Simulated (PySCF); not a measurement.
# Arsenic: the same states on changed settings

An exercise on one series of results from a longer session: the logs are not shown, and one member is left open.

Program: PySCF 2.14.0. Level of theory: unrestricted determinants in a Gaussian basis, no spin-orbit coupling in the energies. These are calculated values, not measurements, unless marked.

### What is computed

* Element: arsenic (Z = 33)
* Basis: def2-SVP (5s4p3d, 32 functions)
* Hamiltonian: no relativity, point nucleus
* State 1: As²⁺: [Ar] 3d10 4s2 4p1, 2P determinant
* State 2: As³⁺: [Ar] 3d10 4s2, closed-shell 1S
* Methods: UHF, r2SCAN, PBE, MP2, CCSD(T)
* Core shells frozen in the correlated runs: valence: [Ar] 3d10 (for As²⁺)

The outer shells:

As2+ [Ar] 3d10 4s2 4p1
```
[Ar] core
3d [↑↓][↑↓][↑↓][↑↓][↑↓]
4s [↑↓]
4p [↑ ][  ][  ]
```

As3+ [Ar] 3d10 4s2
```
[Ar] core
3d [↑↓][↑↓][↑↓][↑↓][↑↓]
4s [↑↓]
```

The sound run (def2-SVP, the non-relativistic Hamiltonian (point nucleus), symmetry-adapted start, fine grid, valence correlation) gave:

```tsv
species	method	energy (hartree)
As²⁺	UHF	-2232.90741
As²⁺	r2SCAN	-2234.46845
As²⁺	PBE	-2234.14933
As²⁺	MP2 (valence)	-2232.94196
As²⁺	CCSD(T) (valence)	-2232.95851
As³⁺	UHF	-2231.89816
As³⁺	r2SCAN	-2233.42609
As³⁺	PBE	-2233.11440
As³⁺	MP2 (valence)	-2231.92681
As³⁺	CCSD(T) (valence)	-2231.93959
```

The runs were made by one driver on top of PySCF. The scripts below sum up each run's settings (the driver also hands on starting orbitals that pick excited configurations, and frozen orbitals as a list rather than a count), and the logs come from the driver's own runs.

Set-up of the first run:

The driver's launch:

```sh
> OMP_NUM_THREADS=1 python atomrun2.py TASK.json OUT
```

Input file input.py:

```python
from pyscf import gto, scf, dft, mp, cc
import basis_set_exchange as bse
mol = gto.M(atom="As 0 0 0", charge=2, spin=1, symmetry="D2h",
            basis=gto.basis.parse(bse.get_basis("def2-SVP", elements=["As"], fmt="nwchem", header=False)))
mf = scf.UHF(mol)
mf.irrep_nelec = {'Ag': (6, 6), 'B1g': (1, 1), 'B2g': (1, 1), 'B3g': (1, 1), 'B1u': (2, 2), 'B2u': (3, 2), 'B3u': (2, 2)}
mf.init_guess = "1e"
mf.max_cycle = 50
mf.kernel()
```

Steps of the session up to this table: Changed run, As²⁺: the ladder of methods; Changed run, As³⁺.

One table of the session follows, with a row left open; its other results are not shown here.

Ionisation energy of As²⁺:

| method | sound run (eV) |
| --- | --- |
| UHF | 27.463 |
| r2SCAN | 28.364 |
| PBE | 28.162 |
| MP2 | 27.624 |
| SCS-MP2 | 27.606 |
| CCSD | ? |
| CCSD(T) | 27.726 |

**Question.** Estimate the row for CCSD.

As computed: sound run (eV): 27.713. In the column «sound run (eV)» it lies between MP2 (27.624) and CCSD(T) (27.726).

Run times: 20 of the runs behind this (PySCF) took 0.01 to 0.82 s of wall time each (median 0.11 s), on one thread of Arm Neoverse V1. The hosts were shared, so the times are rough. Work shared with other runs, such as the integrals, isn't counted.
